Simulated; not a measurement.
Molecular dynamics of BiPO4

Input file:

```yaml
crystal:
  lattice:
    - [5.008497, 0.0, 0.0]
    - [0.0, 7.630397, 0.0]
    - [-0.430256, 0.0, 5.022644]
  atoms:
    - { symbol: Bi, position: [0.18248764, 0.77507003, 0.08467419] }
    - { symbol: Bi, position: [0.84955999, 0.21577484, 0.94312783] }
    - { symbol: P, position: [0.73659405, 0.80769064, 0.65142667] }
    - { symbol: P, position: [0.26639963, 0.30573198, 0.38455868] }
    - { symbol: O, position: [0.89960783, 0.65140645, 0.7497832] }
    - { symbol: O, position: [-0.00616077, 0.22310932, 0.49161726] }
    - { symbol: O, position: [0.25193738, 0.16777359, 0.12999794] }
    - { symbol: O, position: [0.11075292, 0.51280933, 0.24456561] }
    - { symbol: O, position: [0.84655632, 0.9673925, 0.81120158] }
    - { symbol: O, position: [0.75597715, 0.8383924, 0.34152735] }
    - { symbol: O, position: [0.48804174, 0.81690857, 0.81194514] }
    - { symbol: O, position: [0.56250465, 0.3128105, 0.53053529] }
basis:
  ecutwfc: 420.0
kpoints:
  mp_grid: { grid: [2, 2, 2] }
hamiltonian:
  xc: lda
scf:
  occupations: { method: fermi_dirac, width: 0.3 }
  lower_state_search: "off"
md:
  timestep: 1.12
  n_steps: 189
  ensemble: nvt_langevin
  temperature: 2800.0
  initial_velocities: maxwell_boltzmann
  seed: 370457
  friction: 0.02
  temperature_schedule:
    - { n_steps: 142, end_temperature: 300.0 }
    - { n_steps: 47, end_temperature: 300.0 }
```

Command:

```bash
$ dft run input.yaml --threads 1 --pin off --max-ram 3072MiB --backend cpu --events-out ev --progress --plain --runs-dir out
```

It goes on from the last frame of an earlier run, with new velocities.

Output, in part (step lines):

```
md step     0: t =     0.00 fs  T =  2566.7 K (target 2800.0 K)  F+E_penalty+E_count = -30063.39974594 eV  E_kin = 3.981208 eV  (11 SCF iters)
md step     1: t =     1.12 fs  T =  2137.7 K (target 2791.2 K)  F+E_penalty+E_count = -30063.12939856 eV  E_kin = 3.315770 eV  (10 SCF iters)
md step     2: t =     2.24 fs  T =  1938.5 K (target 2773.6 K)  F+E_penalty+E_count = -30062.86754971 eV  E_kin = 3.006787 eV  (10 SCF iters)
md step     3: t =     3.36 fs  T =  1972.0 K (target 2756.0 K)  F+E_penalty+E_count = -30062.65539384 eV  E_kin = 3.058804 eV  (10 SCF iters)
md step     4: t =     4.48 fs  T =  1926.4 K (target 2738.4 K)  F+E_penalty+E_count = -30062.52702844 eV  E_kin = 2.988139 eV  (10 SCF iters)
md step     5: t =     5.60 fs  T =  2059.2 K (target 2720.8 K)  F+E_penalty+E_count = -30062.50016097 eV  E_kin = 3.194084 eV  (7 SCF iters)
md step     6: t =     6.72 fs  T =  2197.5 K (target 2703.2 K)  F+E_penalty+E_count = -30062.56119077 eV  E_kin = 3.408577 eV  (7 SCF iters)
md step     7: t =     7.84 fs  T =  2290.1 K (target 2685.6 K)  F+E_penalty+E_count = -30062.69639770 eV  E_kin = 3.552187 eV  (8 SCF iters)
[... lines left out ...]
md step   188: t =   210.56 fs  T =   570.3 K (target 300.0 K)  F+E_penalty+E_count = -30067.12623655 eV  E_kin = 0.884638 eV  (6 SCF iters)
md step   189: t =   211.68 fs  T =   574.6 K (target 300.0 K)  F+E_penalty+E_count = -30067.15347649 eV  E_kin = 0.891204 eV  (8 SCF iters)
```

The steps, from the saved trajectory:

| time (fs) | T (K) | potential energy less start (eV) |
| --- | --- | --- |
| 0.0 | 2567 | 0.000 |
| 6.7 | 2197 | 0.839 |
| 13.4 | 2816 | -0.587 |
| 20.2 | 2745 | -1.492 |
| 26.9 | 2701 | -1.396 |
| 33.6 | 1687 | -0.915 |
| 40.3 | 2129 | -1.548 |
| 47.0 | 1717 | -0.777 |
| 53.8 | 1702 | -0.671 |
| 60.5 | 2315 | -1.915 |
| 67.2 | 2361 | -2.047 |
| 73.9 | 1178 | -1.243 |
| 80.6 | 1279 | -1.237 |
| 87.4 | 1764 | -1.861 |
| 94.1 | 1601 | -1.918 |
| 100.8 | 1965 | -2.159 |
| 107.5 | 2135 | -1.994 |
| 114.2 | 1192 | -1.389 |
| 121.0 | 1810 | -2.011 |
| 127.7 | 1267 | -1.773 |
| 134.4 | 822 | -1.590 |
| 141.1 | 901 | -1.845 |
| 147.8 | 1000 | -1.935 |
| 154.6 | 1079 | -2.615 |
| 161.3 | 1010 | -2.743 |
| 168.0 | 1112 | -3.297 |
| 174.7 | 987 | -3.588 |
| 181.4 | 734 | -3.371 |
| 188.2 | 675 | -3.412 |
| 194.9 | 600 | -3.519 |
| 201.6 | 683 | -3.754 |
| 208.3 | 566 | -3.715 |

The run went to its last step. The schedule's set-point averaged 509 K over the second half and the system 1004 K, so it lags behind the ramp. A run of 0.21 ps of so small a system gives no equilibrium averages. Limits of this set-up: coarse k mesh.

Mean squared displacements from the first frame to the last, about the centre of mass: Bi 0.11 Å², P 0.04 Å², O 0.67 Å².

Last frame:

```xyz
12
Lattice="5.0085 0.0000 0.0000 0.0000 7.6304 0.0000 -0.4303 0.0000 5.0226" Properties=species:S:1:pos:R:3
Bi 0.908 6.153 0.595
Bi 3.997 1.996 4.286
P 3.570 6.301 3.273
P 1.509 2.632 1.987
O 4.186 5.088 4.100
O 0.967 2.526 3.474
O 0.754 1.472 1.165
O 1.208 4.069 1.591
O 4.181 7.511 3.963
O 3.986 6.198 1.750
O 2.028 6.214 3.420
O 3.059 2.215 2.101
```

Time of the run: 8.9 min on 1 CPU thread of a shared host.
